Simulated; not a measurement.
# SnPb3Se4: what a guessed cell relaxes into, part 2 of 2

Aim: relax a trial structure of SnPb3Se4 and see where it ends.

DFT PBE, scalar-relativistic, plane waves, PAW. Earlier steps stand in the parts before.

### 3 Full relaxation

input.yaml reads:

```yaml
crystal:
  lattice:
    - [4.35779888, 0.0, 0.0]
    - [0.0, 4.35779888, 0.0]
    - [0.0, 0.0, 12.32571655]
  atoms:
    - { symbol: Sn, position: [0.0, 0.0, 0.0] }
    - { symbol: Pb, position: [0.5, 0.5, 0.25] }
    - { symbol: Pb, position: [0.0, 0.0, 0.5] }
    - { symbol: Pb, position: [0.5, 0.5, 0.75] }
    - { symbol: Se, position: [0.0, 0.0, 0.25] }
    - { symbol: Se, position: [0.5, 0.5, 0.5] }
    - { symbol: Se, position: [0.0, 0.0, 0.75] }
    - { symbol: Se, position: [0.5, 0.5, 0.0] }
basis:
  ecutwfc: 420
kpoints:
  mp_grid: { grid: [10, 10, 4] }
hamiltonian:
  xc: pbe
scf:
  occupations: { method: gaussian, width: 0.1 }
output:
  forces: true
  stress: true
  eigenvalues: true
relax:
  adjacent_minimum: "off"
  f_tol: 0.01
  max_steps: 80
  cell: { stress_tol: 0.05 }
```

The run is started by

```
$ dft run input.yaml --threads 1 --pin off --max-ram 2560MiB --backend cpu --events-out ev --progress --plain --runs-dir out
```

What it wrote:

```text
Warning: RAYON_NUM_THREADS=1 ignored (pool sized by the plan → 1); use --threads N
Engine: dft, x86_64-unknown-linux-gnu
Pseudopotentials: kind: paw
Pseudopotential: Sn, paw, valence charge 14, recommended cutoff 420 eV (normal), Sn.paw
Pseudopotential: Pb, paw, valence charge 14, recommended cutoff 420 eV (normal), Pb.paw
Pseudopotential: Se, paw, valence charge 16, recommended cutoff 420 eV (normal), Se.paw
Functional definition: PBE
  parameter kappa = 0.804
  parameter beta = 0.06672455060314922
  exchange = pbe_x(kappa = kappa, mu = beta*pi^2/3)
  correlation = pbe_c(beta = beta)
Crystal: 8 atoms, lattice volume = 234.070 Å³
Basis set: ecut = 420 eV, 4537 PW (Γ), exchange–correlation on 60×60×180 points (8 copies of the dense FFT grid, shifted against one another)
Bands: 72, of which v1, the nominal top of the filled ones, is band 60 counted from 1 (59 counted from 0)
Symmetry: 16 space group operations
Space group: P4/mmm (ITA 123), of the structure as read, at distance tolerance 6.2e-5 Å
k-points: 63 of 400
Non-local potential: Sn, projectors of the file, l = 0: 2, l = 1: 2, l = 2: 2, l = 3: 2
Non-local potential: Pb, projectors of the file, l = 0: 2, l = 1: 2, l = 2: 2, l = 3: 2
Non-local potential: Se, projectors of the file, l = 0: 2, l = 1: 2, l = 2: 3, l = 3: 1
PAW form: soft (Blöchl's): semilocal exchange-correlation on the pseudo side does not see the compensation charge
PAW one-centre angular grid: Sn, 590 points (default); XC on 64 Gauss nodes
PAW one-centre angular grid: Pb, 590 points (default); XC on 64 Gauss nodes
PAW one-centre angular grid: Se, 590 points (default); XC on 64 Gauss nodes
Initial density: superposition of atomic densities (neutral atoms: chi_scale 0, normalization atom), corrected by the library's trained network
Initial wavefunctions: pseudopotential atomic-orbital guess
Functional: x = pbe(κ = 0.804, μ = 0.2195149727645171), c = pbe(β = 0.06672455060314922)
SCF iter   1: F=—  HF=-63623.988035 eV  |F-HF|=—  |Δ(HF+E_count)|=         —  Δρ=6.02e-4  dr2=8.76e-4  ethr=1.77e-3  ⟨swp⟩=7.3  Hψ=17316  notcnv=0
preconditioner: auto → Resta (q_TF=auto, 2.441 Å⁻¹)  ε∞=3.1  [insulator: Δε(μ)=0.268 eV  Ē_g=14.925 eV  σ=0.100 eV  W_gap=0.56  n_scr=56 (ndim 8)  ℏωp=21.7 eV  f_vac=0.023  D(μ)=0.15/eV (n_scr^D=0)  ε∞_Penn≈3.1]
SCF iter   2: F=—  HF=-63623.984434 eV  |F-HF|=—  |Δ(HF+E_count)|=   3.60e-3  Δρ=4.53e-4  dr2=3.45e-4  ethr=7.30e-7  ⟨swp⟩=2.6  Hψ=9156  notcnv=0
SCF iter   3: F=—  HF=-63623.984516 eV  |F-HF|=—  |Δ(HF+E_count)|=   8.20e-5  Δρ=2.22e-4  dr2=8.96e-5  ethr=2.87e-7  ⟨swp⟩=2.6  Hψ=8201  notcnv=0
SCF iter   4: F=—  HF=-63623.984423 eV  |F-HF|=—  |Δ(HF+E_count)|=   9.29e-5  Δρ=5.75e-5  dr2=8.11e-6  ethr=7.47e-8  ⟨swp⟩=2.0  Hψ=5431  notcnv=0
SCF iter   5: F=—  HF=-63623.984423 eV  |F-HF|=—  |Δ(HF+E_count)|=   1.10e-7  Δρ=2.34e-5  dr2=1.45e-6  ethr=6.76e-9  ⟨swp⟩=2.0  Hψ=6691  notcnv=0
SCF iter   6: F=—  HF=-63623.984423 eV  |F-HF|=—  |Δ(HF+E_count)|=   3.20e-7  Δρ=1.23e-5  dr2=3.14e-7  ethr=1.21e-9  ⟨swp⟩=2.0  Hψ=7951  notcnv=0
SCF iter   7: F=-63623.984423 eV  HF=-63623.984423 eV  |F-HF|=6.69e-9  |Δ(HF+E_count)|=   6.39e-8  Δρ=1.64e-6  dr2=1.56e-8  ethr=8.33e-11  ⟨swp⟩=9.4  Hψ=21279  notcnv=0
SCF 1 converged in 7 iterations: F = -63623.984423 eV  dr2 = 1.56e-8
relax step   1: F+E_penalty+E_count = -63623.98442312 eV  Δ(F+E_penalty+E_count) = +0.000e0 eV  max|allowed force component| = 1.754e-1 eV/Å  Δτ_max = 0.0000 Å  P = +0.455 GPa  Ω = 234.070 Å³  (7 SCF iters, dr2 threshold 1.00e-7 eV, accepted)
Crystal: 8 atoms, lattice volume = 237.637 Å³
Basis set: ecut = 420 eV, 4721 PW (Γ), exchange–correlation on 60×60×180 points (8 copies of the dense FFT grid, shifted against one another)
Initial density: handed on by an earlier stage of this run
Initial wavefunctions: those handed on with the density
iter 1 solved again at ethr=3.85e-6 eV; its pass at ethr=3.10e-3 eV (dr2=4.63e-3 eV) is discarded
SCF iter   1: F=—  HF=-63623.994959 eV  |F-HF|=—  |Δ(HF+E_count)|=         —  Δρ=1.36e-3  dr2=4.10e-3  ethr=3.85e-6  ⟨swp⟩=2.1  Hψ=21427  notcnv=0
preconditioner: auto → Resta (q_TF=auto, 2.435 Å⁻¹)  ε∞=3.1  [insulator: Δε(μ)=0.283 eV  Ē_g=14.871 eV  σ=0.100 eV  W_gap=0.63  n_scr=56 (ndim 8)  ℏωp=21.5 eV  f_vac=0.027  D(μ)=0.15/eV (n_scr^D=0)  ε∞_Penn≈3.1]
SCF iter   2: F=—  HF=-63623.994012 eV  |F-HF|=—  |Δ(HF+E_count)|=   9.47e-4  Δρ=6.61e-4  dr2=1.03e-3  ethr=3.42e-6  ⟨swp⟩=2.1  Hψ=5477  notcnv=0
SCF iter   3: F=—  HF=-63623.993894 eV  |F-HF|=—  |Δ(HF+E_count)|=   1.18e-4  Δρ=1.26e-4  dr2=1.73e-4  ethr=8.57e-7  ⟨swp⟩=2.3  Hψ=7722  notcnv=0
SCF iter   4: F=—  HF=-63623.993724 eV  |F-HF|=—  |Δ(HF+E_count)|=   1.70e-4  Δρ=7.85e-5  dr2=2.64e-5  ethr=1.44e-7  ⟨swp⟩=2.0  Hψ=7372  notcnv=0
SCF iter   5: F=—  HF=-63623.993728 eV  |F-HF|=—  |Δ(HF+E_count)|=   4.01e-6  Δρ=2.45e-5  dr2=2.24e-6  ethr=2.20e-8  ⟨swp⟩=2.0  Hψ=8318  notcnv=0
SCF iter   6: F=-63623.993728 eV  HF=-63623.993728 eV  |F-HF|=1.68e-7  |Δ(HF+E_count)|=   6.45e-7  Δρ=7.58e-6  dr2=1.79e-7  ethr=6.67e-10  ⟨swp⟩=6.9  Hψ=20124  notcnv=0
SCF 2 converged in 6 iterations: F = -63623.993728 eV  dr2 = 1.79e-7
relax step   2: F+E_penalty+E_count = -63623.99372843 eV  Δ(F+E_penalty+E_count) = -9.305e-3 eV  max|allowed force component| = 4.805e-2 eV/Å  Δτ_max = 0.0600 Å  P = -0.278 GPa  Ω = 237.637 Å³  energy of the carried Pulay correction = -3.736e-4 eV  (6 SCF iters, dr2 threshold 8.00e-7 eV, accepted)
Crystal: 8 atoms, lattice volume = 236.229 Å³
Basis set: ecut = 420 eV, 4649 PW (Γ), exchange–correlation on 60×60×180 points (8 copies of the dense FFT grid, shifted against one another)
iter 1 solved again at ethr=3.61e-7 eV; its pass at ethr=3.10e-3 eV (dr2=4.33e-4 eV) is discarded
SCF iter   1: F=—  HF=-63623.995913 eV  |F-HF|=—  |Δ(HF+E_count)|=         —  Δρ=2.68e-4  dr2=1.80e-4  ethr=3.61e-7  ⟨swp⟩=3.0  Hψ=20616  notcnv=0
preconditioner: auto → Resta (q_TF=auto, 2.437 Å⁻¹)  ε∞=3.1  [insulator: Δε(μ)=0.273 eV  Ē_g=14.896 eV  σ=0.100 eV  W_gap=0.59  n_scr=56 (ndim 8)  ℏωp=21.6 eV  f_vac=0.025  D(μ)=0.15/eV (n_scr^D=0)  ε∞_Penn≈3.1]
SCF iter   2: F=—  HF=-63623.995716 eV  |F-HF|=—  |Δ(HF+E_count)|=   1.97e-4  Δρ=1.28e-4  dr2=4.15e-5  ethr=1.50e-7  ⟨swp⟩=2.0  Hψ=5243  notcnv=0
SCF iter   3: F=—  HF=-63623.995711 eV  |F-HF|=—  |Δ(HF+E_count)|=   5.80e-6  Δρ=2.90e-5  dr2=4.04e-6  ethr=3.46e-8  ⟨swp⟩=2.0  Hψ=8003  notcnv=0
SCF iter   4: F=—  HF=-63623.995711 eV  |F-HF|=—  |Δ(HF+E_count)|=   6.39e-7  Δρ=1.42e-5  dr2=1.34e-6  ethr=3.37e-9  ⟨swp⟩=2.0  Hψ=8318  notcnv=0
SCF iter   5: F=-63623.995711 eV  HF=-63623.995711 eV  |F-HF|=2.77e-8  |Δ(HF+E_count)|=   1.23e-7  Δρ=4.29e-6  dr2=1.29e-7  ethr=1.65e-10  ⟨swp⟩=3.9  Hψ=19497  notcnv=0
SCF 3 converged in 5 iterations: F = -63623.995711 eV  dr2 = 1.29e-7
relax step   3: F+E_penalty+E_count = -63623.99571135 eV  Δ(F+E_penalty+E_count) = -1.983e-3 eV  max|allowed force component| = 3.897e-3 eV/Å  Δτ_max = 0.0112 Å  P = -0.002 GPa  Ω = 236.229 Å³  energy of the carried Pulay correction = -2.272e-4 eV  (5 SCF iters, dr2 threshold 1.98e-7 eV, accepted)
Initial wavefunctions: pseudopotential atomic-orbital guess (no wavefunctions were taken with the density)
iter 1 solved again at ethr=1.52e-7 eV; its pass at ethr=3.10e-3 eV (dr2=1.82e-4 eV) is discarded
SCF iter   1: F=—  HF=-63623.995683 eV  |F-HF|=—  |Δ(HF+E_count)|=         —  Δρ=9.58e-5  dr2=6.48e-7  ethr=1.52e-7  ⟨swp⟩=3.1  Hψ=29860  notcnv=0
preconditioner: auto → Resta (q_TF=auto, 2.437 Å⁻¹)  ε∞=3.1  [insulator: Δε(μ)=0.275 eV  Ē_g=14.894 eV  σ=0.100 eV  W_gap=0.60  n_scr=56 (ndim 8)  ℏωp=21.6 eV  f_vac=0.025  D(μ)=0.15/eV (n_scr^D=0)  ε∞_Penn≈3.1]
SCF iter   2: F=—  HF=-63623.995841 eV  |F-HF|=—  |Δ(HF+E_count)|=   1.58e-4  Δρ=4.84e-5  dr2=1.49e-7  ethr=5.40e-10  ⟨swp⟩=2.0  Hψ=5887  notcnv=0
SCF iter   3: F=—  HF=-63623.995944 eV  |F-HF|=—  |Δ(HF+E_count)|=   1.03e-4  Δρ=6.57e-6  dr2=5.39e-8  ethr=1.24e-10  ⟨swp⟩=2.0  Hψ=8219  notcnv=0
SCF iter   4: F=—  HF=-63623.995946 eV  |F-HF|=—  |Δ(HF+E_count)|=   1.77e-6  Δρ=6.29e-7  dr2=1.54e-9  ethr=4.49e-11  ⟨swp⟩=2.1  Hψ=5486  notcnv=0
SCF iter   5: F=—  HF=-63623.995946 eV  |F-HF|=—  |Δ(HF+E_count)|=   1.93e-9  Δρ=4.11e-7  dr2=2.68e-10  ethr=1.28e-12  ⟨swp⟩=2.5  Hψ=7598  notcnv=0
SCF iter   6: F=-63623.995946 eV  HF=-63623.995946 eV  |F-HF|=1.53e-10  |Δ(HF+E_count)|=   4.19e-9  Δρ=9.62e-8  dr2=2.52e-11  ethr=1.00e-12  ⟨swp⟩=5.9  Hψ=17812  notcnv=0
SCF 4 converged in 6 iterations: F = -63623.995946 eV  dr2 = 2.52e-11
relax step   4: F+E_penalty+E_count = -63623.99594564 eV  Δ(F+E_penalty+E_count) = -2.343e-4 eV  max|allowed force component| = 3.931e-3 eV/Å  Δτ_max = 0.0000 Å  P = -0.002 GPa  Ω = 236.229 Å³  stress off target by 9.43e-3 GPa  SCF on the basis re-selected at this cell (its energy is not comparable with the rows above)  (6 SCF iters)
basis re-selected at this cell: Δ(F+E_penalty+E_count) = -2.343e-4 eV, ΔP = -0.000 GPa vs the last step (what re-selecting the basis moved, of the pressure what is left beyond the Pulay correction that the steps carried, after the strain that the cell walked since its last selection, with what the two solves' SCF thresholds leave and, on support functions, any second-order correction that the steps lacked; it is no measure of the basis error at this ecutwfc). This SCF's stress stands 9.43e-3 GPa from its target on what of the cell is left free (relax.cell.stress_tol is 5.00e-2 GPa) and its largest allowed force component is 3.93e-3 eV/Å (relax.f_tol is 1.00e-2 eV/Å): within both
SCF converged after 6 iterations
Free energy (F): -63623.995946 eV
Harris-Foulkes:  -63623.995946 eV  (|F-HF|=1.53e-10)
Internal energy: -63623.995180 eV  (E = F + TS)
E sigma→0 (E₀):  -63623.995563 eV
Entropy (-TS):   -0.000765 eV (-0.096 meV/atom)
Fermi energy:    8.670497 eV
--- Per-component energies (eV) ---
  E_band       = -1814.214073
  E_kinetic    = 1517.447859
  E_local      = -14184.363469  (includes V_loc(G=0)·N_el)
  E_nonlocal   = -1366.428395
  E_hartree    = 6785.945704
  E_xc         = -1463.108087
  E_vxc        = -886.742334  (∫ρ·V_xc dr)
  E_paw        = -42987.723635  (= ΣΔE_a)
  E_vpaw       = -466.016473  (= ΣTr[D̂ρ^β])
  E_aug_tail   = -0.002276  (compensation charges beyond the density's cutoff)
  E_ewald      = -11925.762882
  E_smearing   = -0.000765  (= −TS)
  E_closure    = 0.000000  (closes the sum)
  Σ components = -63623.995946   (vs F -63623.995946, Δ=0.00e0)
--- Forces (eV/Å), atoms counted from 1 ---
  atom   1  Sn     0.00000000    -0.00000000     0.00000000
  atom   2  Pb     0.00000000     0.00000000    -0.00179379
  atom   3  Pb     0.00000000     0.00000000     0.00000000
  atom   4  Pb    -0.00000000     0.00000000     0.00179379
  atom   5  Se     0.00000000    -0.00000000     0.00393050
  atom   6  Se    -0.00000000    -0.00000000     0.00000000
  atom   7  Se    -0.00000000     0.00000000    -0.00393050
  atom   8  Se    -0.00000000     0.00000000     0.00000000
  max |Σ_I F_I| component: 1.18e-30 eV/Å
--- Stress (GPa, compression-positive) ---
        0.002287      -0.000000      -0.000000
       -0.000000       0.002287      -0.000000
       -0.000000      -0.000000      -0.009433
  P = ⅓ Tr σ = -0.0016 GPa (-0.016 kbar)
--- Band table (eV; the first three rows and the last of 63) ---
  k-point 0: bands = ["-38.8410", "-38.8399", "-38.8316", "-38.8316", "-38.8307", "-38.7774", "-38.7774", "-38.7738", "-38.7738", "-38.7738", "-38.7738", "-38.7709", "-38.7709", "-38.7688", "-38.7688", "-38.7594", "-38.7573", "-38.7571", "-38.7556", "-38.7556", "-13.0348", "-13.0330", "-13.0243", "-13.0243", "-13.0226", "-8.5424", "-8.4855", "-8.4797", "-8.4670", "-8.4640", "-8.4637", "-8.4637", "-8.4520", "-8.4511", "-8.4305", "-8.4295", "-8.4243", "-8.4243", "-8.4192", "-8.4192", "-4.9451", "-4.4282", "-4.3783", "-3.7079", "1.0368", "1.0627", "1.5423", "2.7382", "3.6204", "5.3006", "5.3006", "5.9022", "5.9022", "5.9051", "5.9051", "6.5806", "6.6099", "6.6099", "6.8321", "6.9302", "10.6248", "10.7443", "12.0700", "12.7265", "12.7265", "12.8696", "12.8952", "13.0384", "13.0590", "13.0590", "13.0613", "13.0613"]
  k-point 1: bands = ["-38.8410", "-38.8399", "-38.8316", "-38.8316", "-38.8307", "-38.7774", "-38.7774", "-38.7738", "-38.7738", "-38.7738", "-38.7738", "-38.7709", "-38.7709", "-38.7688", "-38.7688", "-38.7594", "-38.7573", "-38.7571", "-38.7556", "-38.7556", "-13.0348", "-13.0330", "-13.0243", "-13.0243", "-13.0226", "-8.5414", "-8.4855", "-8.4839", "-8.4640", "-8.4638", "-8.4637", "-8.4637", "-8.4520", "-8.4511", "-8.4305", "-8.4295", "-8.4242", "-8.4242", "-8.4193", "-8.4193", "-4.9093", "-4.6260", "-4.1576", "-3.7666", "0.9502", "1.1400", "1.5401", "2.6507", "3.9366", "5.3432", "5.3432", "5.6637", "5.6637", "5.7564", "6.1578", "6.1578", "6.5529", "6.5529", "6.8382", "7.6035", "10.2057", "11.7575", "12.1152", "12.1965", "12.5881", "12.6727", "12.6727", "12.9565", "12.9565", "13.2458", "13.2458", "13.4247"]
  k-point 2: bands = ["-38.8410", "-38.8399", "-38.8316", "-38.8316", "-38.8307", "-38.7774", "-38.7774", "-38.7738", "-38.7738", "-38.7738", "-38.7738", "-38.7709", "-38.7709", "-38.7688", "-38.7688", "-38.7594", "-38.7573", "-38.7571", "-38.7555", "-38.7555", "-13.0348", "-13.0330", "-13.0243", "-13.0243", "-13.0226", "-8.5403", "-8.4872", "-8.4855", "-8.4640", "-8.4637", "-8.4637", "-8.4616", "-8.4520", "-8.4511", "-8.4305", "-8.4295", "-8.4240", "-8.4240", "-8.4195", "-8.4195", "-4.8223", "-4.7772", "-3.9500", "-3.9100", "0.9147", "1.1508", "1.5631", "2.5661", "4.6122", "4.8306", "5.4504", "5.4504", "5.4876", "5.4876", "6.3582", "6.3582", "6.4214", "6.4214", "7.3136", "7.4077", "10.9069", "11.0058", "12.1944", "12.4071", "12.6319", "12.6319", "12.8320", "12.9089", "12.9089", "12.9899", "13.4661", "13.4661"]
  k-point 62: bands = ["-38.8410", "-38.8398", "-38.8316", "-38.8316", "-38.8307", "-38.7774", "-38.7774", "-38.7739", "-38.7739", "-38.7739", "-38.7739", "-38.7709", "-38.7709", "-38.7687", "-38.7687", "-38.7594", "-38.7572", "-38.7571", "-38.7556", "-38.7556", "-13.0376", "-13.0265", "-13.0265", "-13.0263", "-13.0184", "-8.5602", "-8.5367", "-8.5165", "-8.4753", "-8.4753", "-8.4552", "-8.4470", "-8.4372", "-8.4336", "-8.4320", "-8.4320", "-8.4238", "-8.4238", "-8.4045", "-8.4045", "-3.7870", "-3.6637", "-3.6610", "-3.6574", "0.6993", "0.7045", "0.7321", "2.1499", "3.8012", "3.8012", "3.8296", "3.8296", "4.9461", "4.9461", "5.0210", "5.0210", "6.1218", "6.2392", "6.2543", "6.4466", "11.9537", "12.0158", "12.1088", "12.1682", "12.4704", "12.4704", "12.5050", "12.5050", "13.8605", "13.8605", "13.9144", "13.9144"]
--- Relaxed structure (3 steps of the walk, 3 accepted, 1 SCFs on fresh bases) ---
  F+E_penalty+E_count = -63623.99594564 eV   max|allowed force component| = 3.931e-3 eV/Å   (the final SCF, on the basis selected at the relaxed cell)
  cell:  # Å, volume = 236.2288 Å³
    - [4.37117075857168, 1.5320678895016153e-34, -1.2767232412513461e-35]
    - [1.7022976550017949e-35, 4.37117075857168, 5.383516333943177e-34]
    - [-3.611118644479839e-35, 1.5226883617556654e-33, 12.363383990381054]
  atoms:
    - { symbol: Sn, position: [2.132139812592175e-33, 2.244278193683283e-36, -1.7592521588296697e-20] }
    - { symbol: Pb, position: [0.5, 0.5, 0.24874000004991983] }
    - { symbol: Pb, position: [3.447761585246935e-33, 2.589551761942247e-36, 0.5] }
    - { symbol: Pb, position: [0.5, 0.5, 0.75125999995008] }
    - { symbol: Se, position: [-5.235318376716662e-34, -1.5537310571653376e-36, 0.24604695591551812] }
    - { symbol: Se, position: [0.5, 0.5, 0.5] }
    - { symbol: Se, position: [-5.355300941686652e-34, -8.631839206473088e-37, 0.7539530440844818] }
    - { symbol: Se, position: [0.5, 0.5, -1.7592521588296697e-20] }
```

It took 2.5 min on 1 thread of Intel Xeon 6975P-C (Granite Rapids), shared host; peak memory 1 GiB.

The steps of the relaxation:

```
step  energy from step 1 (eV/cell)  largest force component (eV/Å)  pressure (GPa)  volume (Å³)
   1                        0.0000                          0.1754            0.45       234.07
   2                       -0.0093                          0.0480           -0.28       237.64
   3                       -0.0113                          0.0039            0.00       236.23
   4                       -0.0115                          0.0039            0.00       236.23
```

Step 1 is the start. Step 4 repeats the geometry before it on a plane-wave basis chosen anew for that cell, so its energy need not be comparable with the rows above.

|  | before | after | change |
| --- | --- | --- | --- |
| a (Å) | 4.358 | 4.371 | +0.3 % |
| b (Å) | 4.358 | 4.371 | +0.3 % |
| c (Å) | 12.326 | 12.363 | +0.3 % |
| volume (Å³/atom) | 29.26 | 29.53 | +0.9 % |
| shortest distance (Å) | 3.081 | 3.042 | -1.3 % |
| space group (0.01 Å) | P4/mmm | P4/mmm | same |

Forces and stress were held to the start's 16 operations: a distortion of lower symmetry was not tested.

### 4 What came out

What follows sums up all 2 parts. Changes of volume or cell count from the first structure of part 1.

| quantity | value |
| --- | --- |
| symmetry at the end (tolerance 0.05 Å) | space group P4/mmm (No. 123) |
| conventional cell | a = 4.371 Å, b = 4.371 Å, c = 12.363 Å, α = 90.00°, β = 90.00°, γ = 90.00° |
| volume | 29.53 Å³/atom |
| energy over the elements, grey Sn | -0.53 eV/atom |
| gap on the mesh | none (metal) |

In words: The space group P4/mmm (No. 123) is kept, and the volume per atom grows by 0.9 % from the first guess. A negative formation energy is needed for stability but isn't enough; other structures and compounds were not set against it here. No finished test with a distortion of lower symmetry is shown, so the end may be a saddle point. Spin-orbit coupling is left out for Pb.

Counted by bands, a gap of 0.02 to 0.03 eV stays open on the mesh in 2 runs that read as metallic: the smearing reaches across it.
